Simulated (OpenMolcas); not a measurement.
**Nd²⁺ among point charges: CASSCF levels and susceptibility**

How does a field of 6 point charges split the states of Nd²⁺, and what χT follows?

Method: state-averaged CASSCF, spin-orbit coupling by RASSI with atomic mean-field integrals. Code: OpenMolcas 26.06.

### Step 1. What is computed

* Species: Nd²⁺ (neodymium, Z = 60, 58 electrons)
* Basis: ANO-RCC-VTZP [8s7p5d3f2g1h], 104 functions
* Scalar Hamiltonian: DKH2, point nucleus
* Inactive shells: 1s 2s 2p 3s 3p 3d 4s 4p 4d 5s 5p
* Active space: 4 electrons in 7 orbitals (4f)
* Some configurations of this space: 4f⁴
* Orbitals: optimised for the highest spin of each parity, averaged over all roots

The outer shells:

4f4
```
4f [↑ ][↑ ][↑ ][↑ ][  ][  ][  ]
```

The ion sits among 6 point charges of -1 e arranged as an octahedron (Oh), 2.94 Å from the ion.

Each step is its own input file, run in one work folder so that later steps find the files of earlier ones. Labels, J, g values, rates, χT and fits are worked out afterwards by a script from the matrices that RASSI stores. The input lists half of the charges; inversion (Group=XYZ) makes the rest.

### Step 2. GATEWAY and SEWARD: basis and integrals

File a.inp:

```
&GATEWAY
Coord
1

Nd 0.0 0.0 0.0
Basis=ANO-RCC-VTZP
Group=XYZ
NoMove
AngMom=0.0 0.0 0.0
AMFI
XField
3 Angstrom 0
2.940000 0.000000 0.000000 -1.000000
0.000000 2.940000 0.000000 -1.000000
0.000000 0.000000 2.940000 -1.000000
&SEWARD
```

On the command line:

```sh
> OMP_NUM_THREADS=1 MOLCAS_MEM=2252 MOLCAS_PROJECT=a pymolcas a.inp > a.log
```

The program printed:

```text
Basis set label: ND.ANO-RCC...8S7P5D3F2G1H.

      Electronic valence basis set:
      ------------------
      Associated Effective Charge  60.000000 au
      Associated Actual Charge     60.000000 au
      Nuclear Model: Point charge

      Shell  nPrim  nBasis  Cartesian Spherical Contaminant
         s      25       8        X
         p      22       7        X
         d      15       5                 X
         f      11       3                 X
         g       4       2                 X
         h       2       1                 X
                  Relativistic Douglas-Kroll-Hess integrals:
                    - DKH order of Hamiltonian: 2
                    - DKH order of Properties : 0
                  Atomic mean-field integrals
```

### Step 3. CASSCF: quintets of even parity, 35 roots

File a.inp:

```
&RASSCF
FileOrb=start.orb
Symmetry=1
Spin=5
nActEl=4 0 0
Inactive=15 12
Ras2=0 7
CIRoot=35 35 1
SDav=35
CIMx=300
Iter=120 100
PrWF=0.3
OrbListing=Nothing
MaxOrb=0
>>> COPY $Project.JobIph JOB001
```

start.orb holds the contracted functions of the basis, ordered by shell, or the orbitals of the step before.

The program printed:

```text
Wave function specifications:
      -----------------------------

      Number of closed shell electrons          54
      Number of electrons in active shells       4
      Max number of holes in RAS1 space          0
      Max nr of electrons in RAS3 space          0
      Number of inactive orbitals               27
      Number of active orbitals                  7
      Number of secondary orbitals              70
      Spin quantum number                      2.0
      State symmetry                             1
Orbital specifications:
      -----------------------

      Symmetry species                           1   2
                                                ag  au
      Frozen orbitals                            0   0
      Inactive orbitals                         15  12
      Active orbitals                            0   7
      RAS1 orbitals                              0   0
      RAS2 orbitals                              0   7
      RAS3 orbitals                              0   0
      Secondary orbitals                        36  34
      Deleted orbitals                           0   0
      Number of basis functions                 51  53
      Number of CSFs                            35
      Number of root(s) required                35
      Iter CI   SX   CI       RASSCF       Energy    max ROT     max BLB   max BLB  Level Ln srch  Step   QN
          iter iter root      energy       change     param      element    value   shift minimum  type update
 Nr of preliminary CI iterations:   1
      Total energies have been shifted. Add                -9000.00 au
        1   1   13    0  -617.55761421    0.00E+00  -4.21E-02   15  18 1 -6.95E-02*  0.72   0.00    SX    NO
        2   1   12    0  -617.56700909   -9.39E-03* -8.86E-03   11  25 1 -3.22E-02*  0.61   0.00    SX    NO
        3   1   12    0  -617.56856897   -1.56E-03* -8.22E-03    9  18 1  1.25E-02*  0.66   0.00    SX    NO
        4   1   11    0  -617.56894672   -3.78E-04* -2.70E-03   10  24 1 -7.29E-03*  0.63   0.00    SX    NO
        5   1   11    0  -617.56903667   -8.99E-05* -1.27E-03   12  26 1  3.36E-03*  0.64   0.68    QN   YES
        6   1    9    0  -617.56906593   -2.93E-05* -2.37E-04   12  22 2  5.47E-04*  0.64   1.06    QN   YES
        7   1    9    0  -617.56906687   -9.46E-07*  1.31E-04   12  22 2  2.57E-04*  0.64   1.55    LS   YES
        8   1    8    0  -617.56906701   -1.37E-07*  2.91E-05    9  18 1 -1.20E-04*  0.64   1.00    QN   YES
        9   1    7    0  -617.56906705   -4.31E-08* -7.00E-06   15  16 1 -1.70E-05   0.64   1.14    QN   YES
       10   1    5    0  -617.56906705   -1.28E-09   3.25E-06   15  16 1 -7.89E-06   0.64   1.21    QN   YES
      Convergence after 10 iterations
       11   1    5    0  -617.56906705   -1.09E-10   3.25E-06   12  25 2  1.94E-06   0.64   1.21    QN   YES
      Natural orbitals and occupation numbers for root  1
      sym 2:   0.499103   0.796653   0.568680   0.499103   0.499103   0.568680   0.568680
      Natural orbitals and occupation numbers for root  2
      sym 2:   0.956746   0.570757   0.445100   0.334470   0.681490   0.804407   0.207029
      Natural orbitals and occupation numbers for root  3
      sym 2:   0.192950   0.819398   0.554078   0.413517   0.498541   0.611746   0.909770
::    RASSCF root number  1 Total energy:  -9617.62990630
::    RASSCF root number  2 Total energy:  -9617.62981531
::    RASSCF root number  3 Total energy:  -9617.62981531
::    RASSCF root number  4 Total energy:  -9617.62981531
::    RASSCF root number  5 Total energy:  -9617.62974476
::    RASSCF root number  6 Total energy:  -9617.62974476
::    RASSCF root number  7 Total energy:  -9617.62974476
::    RASSCF root number  8 Total energy:  -9617.62918973
::    RASSCF root number  9 Total energy:  -9617.62918797
::    RASSCF root number 10 Total energy:  -9617.62918797
::    RASSCF root number 11 Total energy:  -9617.62918797
::    RASSCF root number 12 Total energy:  -9617.62918724
::    RASSCF root number 13 Total energy:  -9617.62918724
::    RASSCF root number 14 Total energy:  -9617.56971584
::    RASSCF root number 15 Total energy:  -9617.56921059
::    RASSCF root number 16 Total energy:  -9617.56921059
::    RASSCF root number 17 Total energy:  -9617.56921059
::    RASSCF root number 18 Total energy:  -9617.56909667
::    RASSCF root number 19 Total energy:  -9617.56870495
::    RASSCF root number 20 Total energy:  -9617.56870495
::    RASSCF root number 21 Total energy:  -9617.56870495
::    RASSCF root number 22 Total energy:  -9617.53527735
::    RASSCF root number 23 Total energy:  -9617.53488047
::    RASSCF root number 24 Total energy:  -9617.53488047
::    RASSCF root number 25 Total energy:  -9617.53488047
::    RASSCF root number 26 Total energy:  -9617.53457897
::    RASSCF root number 27 Total energy:  -9617.53457897
::    RASSCF root number 28 Total energy:  -9617.53386805
::    RASSCF root number 29 Total energy:  -9617.53386805
::    RASSCF root number 30 Total energy:  -9617.53386805
```

### Step 4. CASSCF: triplets of even parity, 162 roots

File a.inp:

```
&RASSCF
FileOrb=start.orb
Symmetry=1
Spin=3
nActEl=4 0 0
Inactive=15 12
Ras2=0 7
CIRoot=162 162 1
SDav=210
CIMx=300
Iter=120 100
PrWF=0.3
OrbListing=Nothing
MaxOrb=0
CIOnly
>>> COPY $Project.JobIph JOB002
```

On the command line:

```sh
> OMP_NUM_THREADS=1 MOLCAS_MEM=2252 MOLCAS_PROJECT=a pymolcas a.inp > a.log
```

The program printed:

```text
Wave function specifications:
      -----------------------------

      Number of closed shell electrons          54
      Number of electrons in active shells       4
      Max number of holes in RAS1 space          0
      Max nr of electrons in RAS3 space          0
      Number of inactive orbitals               27
      Number of active orbitals                  7
      Number of secondary orbitals              70
      Spin quantum number                      1.0
      State symmetry                             1
Orbital specifications:
      -----------------------

      Symmetry species                           1   2
                                                ag  au
      Frozen orbitals                            0   0
      Inactive orbitals                         15  12
      Active orbitals                            0   7
      RAS1 orbitals                              0   0
      RAS2 orbitals                              0   7
      RAS3 orbitals                              0   0
      Secondary orbitals                        36  34
      Deleted orbitals                           0   0
      Number of basis functions                 51  53
      Number of CSFs                           210
      Number of root(s) required               162
      Iter CI   SX   CI       RASSCF       Energy    max ROT     max BLB   max BLB  Level Ln srch  Step   QN
          iter iter root      energy       change     param      element    value   shift minimum  type update
 Nr of preliminary CI iterations:   1
        1   1    0    0 -9617.48742440    0.00E+00   0.00E+00   14  30 2 -6.22E-03*  0.00   0.00    SX    NO
      Natural orbitals and occupation numbers for root  1
      sym 2:   0.551665   0.566655   0.598405   0.544363   0.599611   0.584957   0.554345
      Natural orbitals and occupation numbers for root  2
      sym 2:   0.597346   0.584957   0.544565   0.554935   0.552746   0.567085   0.598367
      Natural orbitals and occupation numbers for root  3
      sym 2:   0.584956   0.601328   0.600912   0.550917   0.544371   0.551836   0.565680
::    RASSCF root number  1 Total energy:  -9617.55813662
::    RASSCF root number  2 Total energy:  -9617.55813662
::    RASSCF root number  3 Total energy:  -9617.55813662
::    RASSCF root number  4 Total energy:  -9617.55811627
::    RASSCF root number  5 Total energy:  -9617.55811627
::    RASSCF root number  6 Total energy:  -9617.55811627
::    RASSCF root number  7 Total energy:  -9617.55797883
::    RASSCF root number  8 Total energy:  -9617.55792539
::    RASSCF root number  9 Total energy:  -9617.55792539
::    RASSCF root number 10 Total energy:  -9617.55792539
::    RASSCF root number 11 Total energy:  -9617.55789845
::    RASSCF root number 12 Total energy:  -9617.55789845
::    RASSCF root number 13 Total energy:  -9617.55786133
::    RASSCF root number 14 Total energy:  -9617.55786133
::    RASSCF root number 15 Total energy:  -9617.55786133
::    RASSCF root number 16 Total energy:  -9617.53858729
::    RASSCF root number 17 Total energy:  -9617.53858729
::    RASSCF root number 18 Total energy:  -9617.53858729
::    RASSCF root number 19 Total energy:  -9617.53846297
::    RASSCF root number 20 Total energy:  -9617.53846297
::    RASSCF root number 21 Total energy:  -9617.53769885
::    RASSCF root number 22 Total energy:  -9617.53769885
::    RASSCF root number 23 Total energy:  -9617.53769885
::    RASSCF root number 24 Total energy:  -9617.53743649
::    RASSCF root number 25 Total energy:  -9617.53743649
::    RASSCF root number 26 Total energy:  -9617.53743649
::    RASSCF root number 27 Total energy:  -9617.53075640
::    RASSCF root number 28 Total energy:  -9617.53075640
::    RASSCF root number 29 Total energy:  -9617.53075640
::    RASSCF root number 30 Total energy:  -9617.53043623
```

CIOnly: the orbitals of an earlier block are kept, and only the CI is solved.

### Step 5. CASSCF: singlets of even parity, 162 roots

File a.inp:

```
&RASSCF
FileOrb=start.orb
Symmetry=1
Spin=1
nActEl=4 0 0
Inactive=15 12
Ras2=0 7
CIRoot=162 162 1
SDav=196
CIMx=300
Iter=120 100
PrWF=0.3
OrbListing=Nothing
MaxOrb=0
CIOnly
>>> COPY $Project.JobIph JOB003
```

The program printed:

```text
Wave function specifications:
      -----------------------------

      Number of closed shell electrons          54
      Number of electrons in active shells       4
      Max number of holes in RAS1 space          0
      Max nr of electrons in RAS3 space          0
      Number of inactive orbitals               27
      Number of active orbitals                  7
      Number of secondary orbitals              70
      Spin quantum number                      0.0
      State symmetry                             1
Orbital specifications:
      -----------------------

      Symmetry species                           1   2
                                                ag  au
      Frozen orbitals                            0   0
      Inactive orbitals                         15  12
      Active orbitals                            0   7
      RAS1 orbitals                              0   0
      RAS2 orbitals                              0   7
      RAS3 orbitals                              0   0
      Secondary orbitals                        36  34
      Deleted orbitals                           0   0
      Number of basis functions                 51  53
      Number of CSFs                           196
      Number of root(s) required               162
      Iter CI   SX   CI       RASSCF       Energy    max ROT     max BLB   max BLB  Level Ln srch  Step   QN
          iter iter root      energy       change     param      element    value   shift minimum  type update
 Nr of preliminary CI iterations:   1
        1   1    0    0 -9617.42674513    0.00E+00   0.00E+00   14  30 2 -1.05E-02*  0.00   0.00    SX    NO
      Natural orbitals and occupation numbers for root  1
      sym 2:   0.741165   0.315609   0.426665   0.377762   0.846870   0.631040   0.660890
      Natural orbitals and occupation numbers for root  2
      sym 2:   0.774158   0.298477   0.841363   0.626814   0.472837   0.377762   0.608589
      Natural orbitals and occupation numbers for root  3
      sym 2:   0.403178   0.518486   0.595781   0.416912   0.627696   0.691319   0.746627
::    RASSCF root number  1 Total energy:  -9617.51430199
::    RASSCF root number  2 Total energy:  -9617.51430199
::    RASSCF root number  3 Total energy:  -9617.51429949
::    RASSCF root number  4 Total energy:  -9617.51429949
::    RASSCF root number  5 Total energy:  -9617.51429949
::    RASSCF root number  6 Total energy:  -9617.51429298
::    RASSCF root number  7 Total energy:  -9617.51429298
::    RASSCF root number  8 Total energy:  -9617.51429298
::    RASSCF root number  9 Total energy:  -9617.51415431
::    RASSCF root number 10 Total energy:  -9617.51415431
::    RASSCF root number 11 Total energy:  -9617.51414236
::    RASSCF root number 12 Total energy:  -9617.51414236
::    RASSCF root number 13 Total energy:  -9617.51414236
::    RASSCF root number 14 Total energy:  -9617.51414194
::    RASSCF root number 15 Total energy:  -9617.51414194
::    RASSCF root number 16 Total energy:  -9617.51414194
::    RASSCF root number 17 Total energy:  -9617.51412997
::    RASSCF root number 18 Total energy:  -9617.50116883
::    RASSCF root number 19 Total energy:  -9617.50116883
::    RASSCF root number 20 Total energy:  -9617.50109135
::    RASSCF root number 21 Total energy:  -9617.50109135
::    RASSCF root number 22 Total energy:  -9617.50109135
::    RASSCF root number 23 Total energy:  -9617.49205942
::    RASSCF root number 24 Total energy:  -9617.49205942
::    RASSCF root number 25 Total energy:  -9617.49205942
::    RASSCF root number 26 Total energy:  -9617.49092868
::    RASSCF root number 27 Total energy:  -9617.49092868
::    RASSCF root number 28 Total energy:  -9617.49051515
::    RASSCF root number 29 Total energy:  -9617.49051515
::    RASSCF root number 30 Total energy:  -9617.49051515
```

CIOnly: the orbitals of an earlier block are kept, and only the CI is solved.

(Part 1 of 2 ends here.)

Time and hardware: the OpenMolcas run behind this took 63 s of wall time on one thread (processor not recorded).
